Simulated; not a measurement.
# TiSe2O6: field gradients as cell or settings change

More tests of how the quadrupolar parameters of TiSe2O6 respond to changes of cell, atoms or settings. The cell is a COD entry. Its positions were relaxed in an earlier run. Planned: a check of algorithm with beta; a check of width; xy shear strain of -1 %; atom 5 (Se) moved by 0.05 Å.

Method: DFT, PBE, plane-wave PAW, default files, scalar-relativistic, as far as a step names no other.

1 further run of the same task is left out (it didn't finish).

## (1) Starting point

It takes space group P2_1/c (No. 14, monoclinic). Conventional cell: a = 4.741 Å, b = 8.255 Å, c = 6.755 Å, α = 90.00°, β = 110.57°, γ = 90.00°. Ti (site symmetry -1) has 6 O at 1.91 to 1.99 Å as nearest neighbours. Se (site symmetry 1) is surrounded by 3 O at 1.71 to 1.73 Å. O (site symmetry 1) has 1 Se at 1.71 Å and 1 Ti at 1.99 Å as nearest neighbours. O (site symmetry 1) is surrounded by 1 Se at 1.72 Å and 1 Ti at 1.96 Å. O (site symmetry 1) has 1 Se at 1.73 Å and 1 Ti at 1.91 Å as nearest neighbours.

Structure file:

```xyz
18
Lattice="4.7410 0.0000 0.0000 0.0000 8.2554 0.0000 -2.3733 0.0000 6.3240" Properties=species:S:1:pos:R:3 pbc="T T T"
Ti    2.3705    0.0000    0.0000
Ti    1.1839    4.1277    3.1620
Se   -0.1602    1.1330    2.0758
Se    3.7146    5.2607    1.0862
Se    2.5280    7.1224    4.2482
Se   -1.3469    2.9947    5.2378
O     2.2517    4.4997    1.5305
O     1.3027    0.3720    1.6315
O     0.1160    3.7557    4.7935
O     1.0650    7.8834    4.6925
O    -0.1702    5.4172    2.5716
O     3.7245    1.2895    0.5904
O     2.5379    2.8382    3.7524
O    -1.3568    6.9659    5.7336
O     0.3356    2.7856    2.1074
O     3.2188    6.9133    1.0547
O     2.0321    5.4698    4.2167
O    -0.8510    1.3421    5.2694
```

The earlier run gave: gap on the mesh 2.58 eV, largest force 0.023 eV/Å, pressure 4.1 GPa.

Site by site (atoms counted from 1):

| site | atoms | first shell | V_zz (10²¹ V/m²) | η | C_Q (MHz) |
| --- | --- | --- | --- | --- | --- |
| Ti | 1, 2 | 6 O at 1.91–1.99 Å | 2.62 | 0.61 | 15.7 (⁴⁹Ti) |
| Se | 3, 4, 5, 6 | 3 O at 1.71–1.73 Å | -32.8 | 0.09 | – |
| O7 | 7, 8, 9, 10 | 1 Se at 1.71 Å, 1 Ti at 1.99 Å, angle 139° | 13.43 | 0.13 | -8.31 (¹⁷O) |
| O11 | 11, 12, 13, 14 | 1 Se at 1.72 Å, 1 Ti at 1.96 Å, angle 123° | 13.25 | 0.14 | -8.19 (¹⁷O) |
| O15 | 15, 16, 17, 18 | 1 Se at 1.73 Å, 1 Ti at 1.91 Å, angle 144° | 13.18 | 0.11 | -8.15 (¹⁷O) |

Conventions: |V_zz| ≥ |V_yy| ≥ |V_xx|, η = (V_xx − V_yy)/V_zz, C_Q = eQV_zz/h. Q values from Pyykkö, Mol. Phys. 116, 1328 (2018). A dash under C_Q marks elements without a common quadrupolar isotope.

## (2) Trying other settings (scf.mixing.algorithm = msr1, scf.mixing.beta = 0.3)

Contents of input.yaml:

```yaml
crystal:
  lattice:
    - [4.741, 0.0, 0.0]
    - [0.0, 8.2554, 0.0]
    - [-2.3732738458, 0.0, 6.3240448562]
  atoms:
    - { symbol: Ti, position: [0.5, 0.0, 0.0] }
    - { symbol: Ti, position: [0.5, 0.5, 0.5] }
    - { symbol: Se, position: [0.1305170818, 0.1372423112, 0.3282433302] }
    - { symbol: Se, position: [0.8694829182, 0.6372423112, 0.1717566698] }
    - { symbol: Se, position: [0.8694829182, 0.8627576888, 0.6717566698] }
    - { symbol: Se, position: [0.1305170818, 0.3627576888, 0.8282433302] }
    - { symbol: O, position: [0.596086108, 0.5450602716, 0.2420138768] }
    - { symbol: O, position: [0.403913892, 0.0450602716, 0.2579861232] }
    - { symbol: O, position: [0.403913892, 0.4549397284, 0.7579861232] }
    - { symbol: O, position: [0.596086108, 0.9549397284, 0.7420138768] }
    - { symbol: O, position: [0.1676680073, 0.6562047559, 0.4066402006] }
    - { symbol: O, position: [0.8323319927, 0.1562047559, 0.0933597994] }
    - { symbol: O, position: [0.8323319927, 0.3437952441, 0.5933597994] }
    - { symbol: O, position: [0.1676680073, 0.8437952441, 0.9066402006] }
    - { symbol: O, position: [0.2375960942, 0.3374285904, 0.3332287742] }
    - { symbol: O, position: [0.7624039058, 0.8374285904, 0.1667712258] }
    - { symbol: O, position: [0.7624039058, 0.6625714096, 0.6667712258] }
    - { symbol: O, position: [0.2375960942, 0.1625714096, 0.8332287742] }
kpoints:
  mp_grid: { grid: [5, 3, 4] }
scf:
  occupations: { method: fermi_dirac, width: 0.02 }
  mixing: { algorithm: msr1, beta: 0.3 }
hamiltonian:
  xc: pbe
  pseudopotentials: { kind: paw }
output:
  forces: true
  stress: true
  populations: true
  efg:
    quadrupole_moments_barn: { Ti: 0.247, O: -0.02558 }
    contact_densities: true
```

Run with:

```sh
$ dft run input.yaml --threads 1 --pin off --max-ram 3072MiB --backend cpu --events-out ev --progress --plain --runs-dir out
```

What it wrote:

```text
Warning: RAYON_NUM_THREADS=1 ignored (pool sized by the plan → 1); use --threads N
Engine: dft, aarch64-unknown-linux-gnu
Pseudopotentials: kind: paw
Pseudopotential: Ti, paw, valence charge 12, recommended cutoff 420 eV (normal), Ti.paw
Pseudopotential: Se, paw, valence charge 16, recommended cutoff 420 eV (normal), Se.paw
Pseudopotential: O, paw, valence charge 6, recommended cutoff 420 eV (normal), O.paw
Functional definition: PBE
  parameter kappa = 0.804
  parameter beta = 0.06672455060314922
  exchange = pbe_x(kappa = kappa, mu = beta*pi^2/3)
  correlation = pbe_c(beta = beta)
Crystal: 18 atoms, lattice volume = 247.516 Å³
Basis set: ecut = 420 eV, 4809 PW (Γ), exchange–correlation on 64×120×96 points (8 copies of the dense FFT grid, shifted against one another)
Bands: 98, of which v1, the nominal top of the filled ones, is band 80 counted from 1 (79 counted from 0)
Symmetry: 4 space group operations
Space group: P21/c (ITA 14), of the structure as read, at distance tolerance 6.3e-5 Å
k-points: 22 of 60
Non-local potential: Ti, projectors of the file, l = 0: 3, l = 1: 2, l = 2: 3, l = 3: 1
Non-local potential: Se, projectors of the file, l = 0: 2, l = 1: 2, l = 2: 3, l = 3: 1
Non-local potential: O, projectors of the file, l = 0: 2, l = 1: 2, l = 2: 1
PAW form: soft (Blöchl's): semilocal exchange-correlation on the pseudo side does not see the compensation charge
PAW one-centre angular grid: Ti, 590 points (default); XC on 64 Gauss nodes
PAW one-centre angular grid: Se, 590 points (default); XC on 64 Gauss nodes
PAW one-centre angular grid: O, 110 points (default); XC on 64 Gauss nodes
Initial density: superposition of atomic densities (neutral atoms: chi_scale 0, normalization atom), corrected by the library's trained network
Initial wavefunctions: pseudopotential atomic-orbital guess
Functional: x = pbe(κ = 0.804, μ = 0.2195149727645171), c = pbe(β = 0.06672455060314922)
SCF iter   1: F=—  HF=-33682.265211 eV  |F-HF|=—  |Δ(HF+E_count)|=         —  Δρ=4.27e-3  dr2=5.98e-2  ethr=1.77e-3  ⟨swp⟩=6.0  Hψ=8343  notcnv=0  defer=1
preconditioner: auto → Resta (q_TF=auto, 2.537 Å⁻¹)  ε∞=5.2  [insulator: Δε(μ)=2.675 eV  Ē_g=11.778 eV  σ=0.020 eV  W_gap=1.00  n_scr=70 (ndim 8)  ℏωp=24.1 eV  f_vac=0.126  D(μ)=0.00/eV (n_scr^D=0)  ε∞_Penn≈5.2]
SCF iter   2: F=—  HF=-33682.259094 eV  |F-HF|=—  |Δ(HF+E_count)|=   6.12e-3  Δρ=2.35e-3  dr2=1.27e-2  ethr=3.74e-5  ⟨swp⟩=2.0  Hψ=2628  notcnv=0  defer=264
SCF iter   3: F=—  HF=-33682.259673 eV  |F-HF|=—  |Δ(HF+E_count)|=   5.80e-4  Δρ=1.22e-3  dr2=2.77e-3  ethr=7.96e-6  ⟨swp⟩=2.0  Hψ=2776  notcnv=0  defer=264
SCF iter   4: F=—  HF=-33682.260311 eV  |F-HF|=—  |Δ(HF+E_count)|=   6.38e-4  Δρ=2.59e-4  dr2=2.63e-4  ethr=1.73e-6  ⟨swp⟩=2.0  Hψ=2904  notcnv=0  defer=264
SCF iter   5: F=—  HF=-33682.260377 eV  |F-HF|=—  |Δ(HF+E_count)|=   6.59e-5  Δρ=1.39e-4  dr2=5.87e-5  ethr=1.64e-7  ⟨swp⟩=2.0  Hψ=2684  notcnv=0  defer=264
SCF iter   6: F=—  HF=-33682.260422 eV  |F-HF|=—  |Δ(HF+E_count)|=   4.53e-5  Δρ=9.84e-5  dr2=2.51e-5  ethr=3.67e-8  ⟨swp⟩=2.0  Hψ=2931  notcnv=0  defer=264
SCF iter   7: F=—  HF=-33682.260425 eV  |F-HF|=—  |Δ(HF+E_count)|=   3.23e-6  Δρ=2.70e-5  dr2=1.90e-6  ethr=1.57e-8  ⟨swp⟩=2.0  Hψ=2922  notcnv=0  defer=264
SCF iter   8: F=—  HF=-33682.260427 eV  |F-HF|=—  |Δ(HF+E_count)|=   1.98e-6  Δρ=1.20e-5  dr2=3.33e-7  ethr=1.19e-9  ⟨swp⟩=2.0  Hψ=2791  notcnv=0  defer=264
SCF iter   9: F=-33682.260428 eV  HF=-33682.260428 eV  |F-HF|=2.66e-8  |Δ(HF+E_count)|=   2.07e-7  Δρ=3.47e-6  dr2=2.30e-8  ethr=6.25e-11  ⟨swp⟩=8.6  Hψ=9526  notcnv=0
SCF 1 converged in 9 iterations: F = -33682.260428 eV  dr2 = 2.30e-8
SCF converged after 9 iterations
Free energy (F): -33682.260428 eV
Harris-Foulkes:  -33682.260428 eV  (|F-HF|=2.66e-8)
Internal energy: -33682.260428 eV  (E = F + TS)
E sigma→0 (E₀):  -33682.260428 eV
Fermi energy:    6.644483 eV
--- Per-component energies (eV) ---
  E_band       = -2436.142401
  E_kinetic    = 3109.070023
  E_local      = -18003.701914  (includes V_loc(G=0)·N_el)
  E_nonlocal   = -1769.166501
  E_hartree    = 7953.889782
  E_xc         = -1490.294987
  E_vxc        = -1757.657430  (∫ρ·V_xc dr)
  E_paw        = -11652.432460  (= ΣΔE_a)
  E_vpaw       = 77.504233  (= ΣTr[D̂ρ^β])
  E_aug_tail   = 0.027283  (compensation charges beyond the density's cutoff)
  E_ewald      = -11829.651655
  E_smearing   = -0.000000  (= −TS)
  E_closure    = -0.000000  (closes the sum)
  Σ components = -33682.260428   (vs F -33682.260428, Δ=0.00e0)
--- Forces (eV/Å), atoms counted from 1 ---
  atom   1  Ti    -0.00000000    -0.00000000     0.00000000
  atom   2  Ti    -0.00000000     0.00000000     0.00000000
  atom   3  Se    -0.00110240    -0.01341238     0.01839104
  atom   4  Se     0.00110240    -0.01341238    -0.01839104
  atom   5  Se     0.00110240     0.01341238    -0.01839104
  atom   6  Se    -0.00110240     0.01341238     0.01839104
  atom   7  O     -0.00567782     0.00608917     0.00977134
  atom   8  O      0.00567782     0.00608917    -0.00977134
  atom   9  O      0.00567782    -0.00608917    -0.00977134
  atom  10  O     -0.00567782    -0.00608917     0.00977134
  atom  11  O     -0.00339136     0.00910540     0.00844100
  atom  12  O      0.00339136     0.00910540    -0.00844100
  atom  13  O      0.00339136    -0.00910540    -0.00844100
  atom  14  O     -0.00339136    -0.00910540     0.00844100
  atom  15  O      0.00528491     0.01343165     0.00846672
  atom  16  O     -0.00528491     0.01343165    -0.00846672
  atom  17  O     -0.00528491    -0.01343165    -0.00846672
  atom  18  O      0.00528491    -0.01343165     0.00846672
  max |Σ_I F_I| component: 1.73e-18 eV/Å
--- Stress (GPa, compression-positive) ---
        4.016312       0.000000       0.837779
        0.000000       4.581735       0.000000
        0.837778       0.000000       3.644106
  P = ⅓ Tr σ = 4.0807 GPa (40.807 kbar)
--- PAW observables at the nuclei: V_zz in 10²¹ V/m², potentials from the cell's mean, atoms counted from 1 ---
  atom   1  Ti V_zz =    +2.622734   η = 0.6087   by run symmetry: allowed   C_q = +15.6641 MHz
            electrostatic potential = -2523.590018 V   contact ρ = 56791.921307 e/Å³
  atom   2  Ti V_zz =    +2.622734   η = 0.6087   by run symmetry: allowed   C_q = +15.6641 MHz
            electrostatic potential = -2523.590018 V   contact ρ = 56791.921307 e/Å³
  atom   3  Se V_zz =   -32.842060   η = 0.0940   by run symmetry: allowed
            electrostatic potential = -4705.032763 V   contact ρ = 262906.839061 e/Å³
  atom   4  Se V_zz =   -32.842060   η = 0.0940   by run symmetry: allowed
            electrostatic potential = -4705.032763 V   contact ρ = 262906.839061 e/Å³
  atom   5  Se V_zz =   -32.842060   η = 0.0940   by run symmetry: allowed
            electrostatic potential = -4705.032763 V   contact ρ = 262906.839061 e/Å³
  atom   6  Se V_zz =   -32.842060   η = 0.0940   by run symmetry: allowed
            electrostatic potential = -4705.032763 V   contact ρ = 262906.839061 e/Å³
  atom   7  O  V_zz =   +13.431710   η = 0.1330   by run symmetry: allowed   C_q = -8.3078 MHz
            electrostatic potential = -621.138953 V   contact ρ = 2158.920642 e/Å³
  atom   8  O  V_zz =   +13.431710   η = 0.1330   by run symmetry: allowed   C_q = -8.3078 MHz
            electrostatic potential = -621.138953 V   contact ρ = 2158.920642 e/Å³
  atom   9  O  V_zz =   +13.431710   η = 0.1330   by run symmetry: allowed   C_q = -8.3078 MHz
            electrostatic potential = -621.138953 V   contact ρ = 2158.920642 e/Å³
  atom  10  O  V_zz =   +13.431710   η = 0.1330   by run symmetry: allowed   C_q = -8.3078 MHz
            electrostatic potential = -621.138953 V   contact ρ = 2158.920642 e/Å³
  atom  11  O  V_zz =   +13.248419   η = 0.1426   by run symmetry: allowed   C_q = -8.1944 MHz
            electrostatic potential = -621.153980 V   contact ρ = 2159.349887 e/Å³
  atom  12  O  V_zz =   +13.248419   η = 0.1426   by run symmetry: allowed   C_q = -8.1944 MHz
            electrostatic potential = -621.153980 V   contact ρ = 2159.349887 e/Å³
  atom  13  O  V_zz =   +13.248419   η = 0.1426   by run symmetry: allowed   C_q = -8.1944 MHz
            electrostatic potential = -621.153980 V   contact ρ = 2159.349887 e/Å³
  atom  14  O  V_zz =   +13.248419   η = 0.1426   by run symmetry: allowed   C_q = -8.1944 MHz
            electrostatic potential = -621.153980 V   contact ρ = 2159.349887 e/Å³
  atom  15  O  V_zz =   +13.180404   η = 0.1064   by run symmetry: allowed   C_q = -8.1524 MHz
            electrostatic potential = -621.023205 V   contact ρ = 2158.592258 e/Å³
  atom  16  O  V_zz =   +13.180404   η = 0.1064   by run symmetry: allowed   C_q = -8.1524 MHz
            electrostatic potential = -621.023205 V   contact ρ = 2158.592258 e/Å³
  atom  17  O  V_zz =   +13.180404   η = 0.1064   by run symmetry: allowed   C_q = -8.1524 MHz
            electrostatic potential = -621.023205 V   contact ρ = 2158.592258 e/Å³
  atom  18  O  V_zz =   +13.180404   η = 0.1064   by run symmetry: allowed   C_q = -8.1524 MHz
            electrostatic potential = -621.023205 V   contact ρ = 2158.592258 e/Å³
--- Band table (eV; the first three rows and the last of 22) ---
  k-point 0: bands = ["-51.2378", "-51.2378", "-43.6032", "-43.6032", "-43.6032", "-43.6031", "-43.5967", "-43.5967", "-43.5967", "-43.5967", "-43.4755", "-43.4755", "-43.4754", "-43.4754", "-43.4681", "-43.4681", "-43.4681", "-43.4681", "-43.4144", "-43.4144", "-43.4142", "-43.4142", "-27.5954", "-27.5948", "-27.4769", "-27.4763", "-27.4416", "-27.4413", "-14.9511", "-14.5437", "-14.5310", "-14.4733", "-12.4255", "-12.0547", "-12.0381", "-11.9370", "-11.9024", "-11.8247", "-11.7642", "-11.7604", "-5.3090", "-5.2613", "-4.8299", "-4.6653", "-0.7478", "-0.7248", "-0.4136", "-0.3824", "-0.0984", "0.0044", "0.3053", "0.3367", "0.5920", "0.7052", "0.8081", "1.8018", "1.9583", "2.1902", "2.4229", "2.6892", "2.8971", "3.0280", "3.1338", "3.2019", "3.5000", "3.5542", "3.6643", "3.8395", "3.8995", "4.0892", "4.3973", "4.4946", "4.5503", "4.5766", "4.6466", "4.6490", "4.8147", "5.0382", "5.2701", "5.2811", "7.9275", "8.3302", "8.4434", "8.5206", "8.6440", "8.8195", "9.8442", "9.9546", "10.1848", "10.2976", "11.0014", "11.1723", "11.1752", "11.2726", "11.5521", "11.9842", "12.2727", "12.6892"]
  k-point 1: bands = ["-51.2378", "-51.2378", "-43.6032", "-43.6032", "-43.6032", "-43.6031", "-43.5967", "-43.5967", "-43.5967", "-43.5967", "-43.4755", "-43.4755", "-43.4754", "-43.4754", "-43.4681", "-43.4681", "-43.4681", "-43.4681", "-43.4144", "-43.4144", "-43.4142", "-43.4142", "-27.5953", "-27.5949", "-27.4768", "-27.4764", "-27.4416", "-27.4414", "-14.8905", "-14.5633", "-14.5401", "-14.5228", "-12.3465", "-12.0463", "-12.0129", "-11.9822", "-11.8824", "-11.8459", "-11.8016", "-11.7859", "-5.2292", "-5.1970", "-4.8753", "-4.7590", "-0.6892", "-0.6319", "-0.4317", "-0.2368", "-0.0844", "-0.0140", "0.0684", "0.5129", "0.5434", "0.7232", "0.8670", "1.4124", "2.0118", "2.1790", "2.4338", "2.6538", "2.8674", "3.1361", "3.1734", "3.4071", "3.4564", "3.4628", "3.6780", "3.7555", "3.8718", "3.9997", "4.3573", "4.3969", "4.4799", "4.4980", "4.6139", "4.7821", "4.9686", "5.1216", "5.1670", "5.3437", "8.0792", "8.3716", "8.5067", "8.5308", "8.6175", "8.7239", "9.8054", "9.8863", "10.3007", "10.3521", "10.9279", "11.1294", "11.2246", "11.2280", "11.6156", "11.8323", "12.2561", "12.5753"]
  k-point 2: bands = ["-51.2378", "-51.2378", "-43.6032", "-43.6032", "-43.6032", "-43.6032", "-43.5967", "-43.5967", "-43.5967", "-43.5967", "-43.4754", "-43.4754", "-43.4754", "-43.4754", "-43.4681", "-43.4681", "-43.4681", "-43.4681", "-43.4144", "-43.4144", "-43.4142", "-43.4142", "-27.5951", "-27.5951", "-27.4766", "-27.4766", "-27.4415", "-27.4415", "-14.7341", "-14.7341", "-14.5326", "-14.5326", "-12.1713", "-12.1713", "-11.9794", "-11.9794", "-11.8647", "-11.8647", "-11.8351", "-11.8351", "-5.0953", "-5.0953", "-4.9322", "-4.9322", "-0.5707", "-0.5707", "-0.3459", "-0.3459", "-0.0472", "-0.0472", "0.3237", "0.3237", "0.5888", "0.5888", "1.0391", "1.0391", "2.1148", "2.1148", "2.5741", "2.5741", "2.8229", "2.8229", "3.4109", "3.4109", "3.4373", "3.4373", "3.8558", "3.8558", "3.9736", "3.9736", "4.1467", "4.1467", "4.5149", "4.5149", "4.6004", "4.6004", "5.1314", "5.1314", "5.3003", "5.3003", "8.3465", "8.3465", "8.4512", "8.4512", "8.6912", "8.6912", "9.7896", "9.7896", "10.5637", "10.5637", "10.7752", "10.7752", "11.2152", "11.2152", "11.7537", "11.7537", "12.3670", "12.3670"]
  k-point 21: bands = ["-51.2378", "-51.2378", "-43.6032", "-43.6032", "-43.6032", "-43.6032", "-43.5967", "-43.5967", "-43.5967", "-43.5967", "-43.4755", "-43.4755", "-43.4754", "-43.4754", "-43.4681", "-43.4681", "-43.4681", "-43.4681", "-43.4144", "-43.4144", "-43.4142", "-43.4142", "-27.5951", "-27.5950", "-27.4770", "-27.4769", "-27.4425", "-27.4424", "-14.6754", "-14.6086", "-14.5336", "-14.4750", "-12.3086", "-12.2421", "-12.0338", "-11.9921", "-11.9656", "-11.9580", "-11.7953", "-11.7847", "-5.3075", "-5.2300", "-4.8801", "-4.7866", "-0.7544", "-0.6728", "-0.3559", "-0.3468", "0.0132", "0.2047", "0.2843", "0.4451", "0.5396", "0.6418", "1.1575", "1.3465", "2.3116", "2.4287", "2.6066", "2.6986", "2.8661", "3.0931", "3.2256", "3.3421", "3.5141", "3.6471", "3.7771", "3.8852", "3.9844", "4.0560", "4.2532", "4.3005", "4.3569", "4.4614", "4.5978", "4.7286", "4.7798", "4.8856", "4.9897", "5.0586", "8.0752", "8.0912", "8.5420", "8.5565", "8.8231", "8.8911", "9.8382", "9.9961", "10.4346", "10.5044", "10.7784", "10.8875", "11.0391", "11.2223", "11.6009", "11.8050", "12.2057", "12.3703"]
--- Löwdin populations: 18 sites ---
  site symbol       q [e]
     0     Ti     10.6580
     1     Ti     10.6580
     2     Se     14.3548
     3     Se     14.3548
     4     Se     14.3548
     5     Se     14.3548
     6      O      6.6953
     7      O      6.6953
     8      O      6.6953
     9      O      6.6953
    10      O      6.6830
    11      O      6.6830
    12      O      6.6830
    13      O      6.6830
    14      O      6.6799
    15      O      6.6799
    16      O      6.6799
    17      O      6.6799
  spilling = 0.006449 (of n_electrons = 160.000000)
```

It took 49 s on 1 thread of an Arm CPU, shared host; peak memory 0.78 GiB.

At the end: gap on the mesh 2.58 eV, largest force 0.023 eV/Å, pressure 4.1 GPa.

Against step 1 (V_zz in 10²¹ V/m²):

```
site          atoms  V_zz, PBE relaxed  V_zz, new settings  η, PBE relaxed  η, new settings
  Ti           1, 2               2.62                2.62            0.61             0.61
  Se     3, 4, 5, …              -32.8               -32.8            0.09             0.09
  O7     7, 8, 9, …              13.43               13.43            0.13             0.13
 O11  11, 12, 13, …              13.25               13.25            0.14             0.14
 O15  15, 16, 17, …              13.18               13.18            0.11             0.11
```

The sizes of the gradients above 0.15 moved by less than 0.1 % at any site. The free energy stayed within 0.1 meV/atom.

[end of part 1 of 4]
